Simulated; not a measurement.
# SiC: a line through an energy map, part 2 of 2

One line of a two-coordinate grid on SiC (F-43m, No. 216; 2 atoms in the cell): amplitude of mode 4 (798 cm⁻¹) is varied, at amplitude of mode 5 (798 cm⁻¹) = −0.012 Å.

DFT LDA, scalar-relativistic, plane waves, PAW. Earlier steps stand in the parts before.

## (6) Changing settings: mp_grid.grid [6, 6, 6], occupations.method methfessel_paxton, occupations.width 0.3, ecutwfc left out

The COD entry's cell or inner coordinates are ideal or old and differ from later refinements, so a difference from it is no clean test against experiment.

Contents of input.yaml:

```yaml
crystal:
  lattice:
    - [0.0, 2.164410537, 2.164410537]
    - [2.164410537, 0.0, 2.164410537]
    - [2.164410537, 2.164410537, 0.0]
  atoms:
    - { symbol: Si, position: [-0.0023710808, 0.0047421615, 0.0023710808] }
    - { symbol: C, position: [0.7555442347, 0.7389115306, 0.7444557653] }
kpoints:
  mp_grid: { grid: [6, 6, 6] }
hamiltonian:
  xc: lda
  pseudopotentials: { kind: paw, paw: { folder: soft_1 } }
scf:
  occupations: { method: methfessel_paxton, width: 0.3 }
output:
  forces: true
  eigenvalues: true
  stress: true
```

Launch:

```bash
$ dft run input.yaml --threads 1 --pin off --max-ram 2048MiB --backend cpu --events-out ev --progress --plain --runs-dir out
```

The log of the run, cut to the lines that bear on the results:

```text
Warning: <dir> the record states the generating functional pbe (its physics header spells it `PBE`), which answers neither for hamiltonian.xc's functional nor for the lda family's — results may be inconsistent (PPs are generated against a specific XC)
[...]
Warning: RAYON_NUM_THREADS=1 ignored (pool sized by the plan → 1); use --threads N
[...]
Pseudopotentials: kind: paw
Pseudopotential: Si, paw, valence charge 4, recommended cutoff 420 eV (normal), <dir>
Pseudopotential: C, paw, valence charge 4, recommended cutoff 420 eV (normal), <dir>
Functional definition: SPW92
[...]
Crystal: 2 atoms, lattice volume = 20.279 Å³
Basis set: ecut = 420 eV, 411 PW (Γ)
Bands: 8, of which v1, the nominal top of the filled ones, is band 4 counted from 1 (3 counted from 0)
Symmetry: 1 space group operations
Space group: P1 (ITA 1), of the structure as read, at distance tolerance 2.7e-5 Å
k-points: 112 of 216 (time reversal used)
[...]
SCF converged after 7 iterations
Stability not checked: this state was not tested for a lower state beside it, because cold or Methfessel-Paxton smearing, or corrected tetrahedra, fill the levels in a way that the test cannot read (fill_not_monotonic; see scf.lower_state_search)
Free energy (F): -852.165166 eV
[...]
E sigma→0 (E₀):  -852.165257 eV
Entropy (-TS):   0.000362 eV (0.181 meV/atom)
Fermi energy:    10.218300 eV
Step filling:    the computed levels leave a gap of 1.0347 eV = 3.4 smearing widths at the electron count; against every level under it full and every level over it empty, smearing changes F+E_penalty+E_count by +0.053 meV and its σ→0 estimate by -0.038 meV
[...]
--- Forces (eV/Å), atoms counted from 1 ---
  atom   1  Si    -1.01209160     0.06282854    -0.34067941
  atom   2  C      1.01210766    -0.06282995     0.34068386
[...]
--- Stress (GPa, compression-positive) ---
        0.124578      -1.177251       0.281103
       -1.177251       0.646752      -3.506868
        0.281103      -3.506868       0.587874
  P = ⅓ Tr σ = 0.4531 GPa (4.531 kbar)
--- Band table (eV; the first three rows and the last of 112) ---
  k-point 0: bands = ["-5.9797", "9.2414", "9.5129", "9.7582", "15.9879", "16.7417", "16.8317", "16.9535"]
[...]
```

It took 1.2 s on 1 thread of Intel Xeon 6975P-C (Granite Rapids), shared host; peak memory 0.3 GiB.

```tsv
run	ending	energy change	pressure (GPa)	gap (eV)	force (eV/Å)	cycles	time
step 5	converged	0	0.4	1.04	1.07	7	14 s
variant	converged	+6.8 meV/atom (σ→0)	0.5	1.03	1.07	7	1.2 s
```

Changing the k-point mesh, smearing and cutoff moves the energy by +6.8 meV/atom (σ→0 values). More than one kind of setting changed, and this run alone doesn't tell their shares apart. These settings are too coarse to quote as the system's properties.

## (7) The run at (−0.024 Å, −0.012 Å)

Contents of input.yaml:

```yaml
crystal:
  lattice:
    - [0.0, 2.164410537, 2.164410537]
    - [2.164410537, 0.0, 2.164410537]
    - [2.164410537, 2.164410537, 0.0]
  atoms:
    - { symbol: Si, position: [-0.0011855404, 0.0035566211, 0.0011855404] }
    - { symbol: C, position: [0.7527721173, 0.741683648, 0.7472278827] }
basis:
  ecutwfc: 520.0
kpoints:
  mp_grid: { grid: [12, 12, 12] }
hamiltonian:
  xc: lda
  pseudopotentials: { kind: paw, paw: { folder: soft_1 } }
scf:
  occupations: { method: gaussian, width: 0.05 }
output:
  forces: true
  stress: true
  eigenvalues: true
```

Launch:

```bash
$ dft run input.yaml --threads 1 --pin off --max-ram 2048MiB --backend cpu --events-out ev --progress --plain --runs-dir out
```

The log of the run, cut to the lines that bear on the results:

```text
Warning: <dir> the record states the generating functional pbe (its physics header spells it `PBE`), which answers neither for hamiltonian.xc's functional nor for the lda family's — results may be inconsistent (PPs are generated against a specific XC)
[...]
Warning: RAYON_NUM_THREADS=1 ignored (pool sized by the plan → 1); use --threads N
[...]
Pseudopotentials: kind: paw
Pseudopotential: Si, paw, valence charge 4, recommended cutoff 420 eV (normal), <dir>
Pseudopotential: C, paw, valence charge 4, recommended cutoff 420 eV (normal), <dir>
Functional definition: SPW92
[...]
Crystal: 2 atoms, lattice volume = 20.279 Å³
Basis set: ecut = 520 eV, 537 PW (Γ)
Bands: 8, of which v1, the nominal top of the filled ones, is band 4 counted from 1 (3 counted from 0)
Symmetry: 1 space group operations
Space group: P1 (ITA 1), of the structure as read, at distance tolerance 2.7e-5 Å
k-points: 868 of 1728 (time reversal used)
[...]
SCF iter   1: F=—  HF=-853.793436 eV  |F-HF|=—  |Δ(HF+E_count)|=         —  Δρ=1.42e-1  dr2=4.91e0  ethr=3.10e-3  ⟨swp⟩=6.3  Hψ=59881  notcnv=0
[...]
SCF iter   7: F=-852.193356 eV  HF=-852.193356 eV  |F-HF|=5.03e-10  |Δ(HF+E_count)|=   2.94e-8  Δρ=5.15e-6  dr2=2.12e-9  ethr=1.25e-9  ⟨swp⟩=4.0  Hψ=20791  notcnv=0
[...]
SCF converged after 7 iterations
Free energy (F): -852.193356 eV
[...]
E sigma→0 (E₀):  -852.193356 eV
Fermi energy:    10.237048 eV
[...]
--- Forces (eV/Å), atoms counted from 1 ---
  atom   1  Si    -0.67436751     0.04206468    -0.33842577
  atom   2  C      0.67438381    -0.04206477     0.33843390
[...]
--- Stress (GPa, compression-positive) ---
        0.079476      -1.185719       0.185628
       -1.185719       0.310799      -2.365242
        0.185628      -2.365242       0.252631
  P = ⅓ Tr σ = 0.2143 GPa (2.143 kbar)
--- Band table (eV; the first three rows and the last of 868) ---
  k-point 0: bands = ["-5.9827", "9.3135", "9.5019", "9.6793", "15.9904", "16.7663", "16.8322", "16.9166"]
[...]
```

It took 10 s on 1 thread of Intel Xeon 6975P-C (Granite Rapids), shared host; peak memory 0.58 GiB.

Energy on the map's scale: 14 meV.

## (8) The run at (−0.012 Å, −0.012 Å)

Changes to input.yaml since step 7:

```diff
@@ -6,4 +6,4 @@
   atoms:
-    - { symbol: Si, position: [-0.0011855404, 0.0035566211, 0.0011855404] }
-    - { symbol: C, position: [0.7527721173, 0.741683648, 0.7472278827] }
+    - { symbol: Si, position: [0.0, 0.0023710808, 0.0] }
+    - { symbol: C, position: [0.75, 0.7444557653, 0.75] }
 basis:
```

Launch:

```bash
$ dft run input.yaml --threads 1 --pin off --max-ram 2048MiB --backend cpu --events-out ev --progress --plain --runs-dir out
```

The log of the run, cut to the lines that bear on the results:

```text
Warning: <dir> the record states the generating functional pbe (its physics header spells it `PBE`), which answers neither for hamiltonian.xc's functional nor for the lda family's — results may be inconsistent (PPs are generated against a specific XC)
[...]
Warning: RAYON_NUM_THREADS=1 ignored (pool sized by the plan → 1); use --threads N
[...]
Pseudopotentials: kind: paw
Pseudopotential: Si, paw, valence charge 4, recommended cutoff 420 eV (normal), <dir>
Pseudopotential: C, paw, valence charge 4, recommended cutoff 420 eV (normal), <dir>
Functional definition: SPW92
[...]
Crystal: 2 atoms, lattice volume = 20.279 Å³
Basis set: ecut = 520 eV, 537 PW (Γ)
Bands: 8, of which v1, the nominal top of the filled ones, is band 4 counted from 1 (3 counted from 0)
Symmetry: 2 space group operations
Space group: Cm (ITA 8), of the structure as read, at distance tolerance 2.7e-5 Å
k-points: 476 of 1728 (time reversal used)
[...]
SCF iter   1: F=—  HF=-853.799460 eV  |F-HF|=—  |Δ(HF+E_count)|=         —  Δρ=1.41e-1  dr2=4.90e0  ethr=3.10e-3  ⟨swp⟩=6.3  Hψ=32724  notcnv=0
[...]
SCF iter   7: F=-852.202026 eV  HF=-852.202026 eV  |F-HF|=3.52e-10  |Δ(HF+E_count)|=   2.55e-8  Δρ=4.76e-6  dr2=1.76e-9  ethr=1.20e-9  ⟨swp⟩=2.9  Hψ=13562  notcnv=0
[...]
SCF converged after 7 iterations
Free energy (F): -852.202026 eV
[...]
E sigma→0 (E₀):  -852.202026 eV
Fermi energy:    10.206066 eV
[...]
--- Forces (eV/Å), atoms counted from 1 ---
  atom   1  Si    -0.33756474     0.02102412    -0.33756474
  atom   2  C      0.33757446    -0.02102393     0.33757446
[...]
--- Stress (GPa, compression-positive) ---
        0.084481      -1.181555       0.092859
       -1.181555       0.142328      -1.181555
        0.092859      -1.181555       0.084481
  P = ⅓ Tr σ = 0.1038 GPa (1.038 kbar)
--- Band table (eV; the first three rows and the last of 476) ---
  k-point 0: bands = ["-5.9821", "9.3833", "9.5007", "9.6149", "15.9951", "16.7905", "16.8338", "16.8858"]
[...]
```

Wall time 5.7 s (1 thread of Intel Xeon 6975P-C (Granite Rapids), shared host); peak memory 0.45 GiB.

Energy on the map's scale: 6 meV.

## (9) Results

What follows sums up all 2 parts.

| amplitude of mode 4 (798 cm⁻¹), largest displacement (Å) | step | energy (meV) | slope (meV per Å) | pressure (GPa) | band gap on the k-mesh (eV) | largest force on an atom (eV/Å) |
| --- | --- | --- | --- | --- | --- | --- |
| −0.060 | 3 | 75 | −2388 | 0.99 | 0.89 | 1.71 |
| −0.048 | 4 | 49 | −1917 | 0.66 | 0.97 | 1.39 |
| −0.036 | 5 | 29 | −1441 | 0.40 | 1.04 | 1.07 |
| −0.024 | 7 | 14 | −963 | 0.21 | 1.12 | 0.76 |
| −0.012 | 8 | 6 | −482 | 0.10 | 1.18 | 0.48 |
| 0.000 | – | 2.9 | 0 | 0.07 | 1.22 | 0.34 |
| 0.012 | – | 6 | 482 | 0.10 | 1.18 | 0.48 |
| 0.024 | – | 14 | 963 | 0.21 | 1.12 | 0.76 |
| 0.036 | – | 29 | 1441 | 0.40 | 1.04 | 1.07 |
| 0.048 | – | 49 | 1917 | 0.66 | 0.97 | 1.39 |
| 0.060 | – | 75 | 2388 | 0.99 | 0.89 | 1.71 |

Energies count from the relaxed high-symmetry cell. Rows without a step come from runs not printed here or follow by symmetry. Slopes come from the forces (and the stress, where the cell changes), not from differences of energies.

```tsv
run	outcome
step 6, run with mp_grid.grid [6, 6, 6], occupations.method methfessel_paxton, occupations.width 0.3, ecutwfc left out (against step 5)	+6.8 meV/atom
```

What this shows: The lowest point of the line is at 0.000 Å, 2.9 meV from the zero. Energies and slopes round the minimum, fitted together, put the minimum at 0.0000 Å, with a curvature of about 40000 meV per Å². The highest point computed, at −0.060 Å, lies 72 meV above the lowest. This is one cut through a surface in two coordinates; the map's lowest point lies off it. With the other coordinates free, the energies away from the reference would be the same or lower.

These are semilocal Kohn-Sham gaps, which aren't the measured quantity. Such gaps usually fall short of the measured ones.
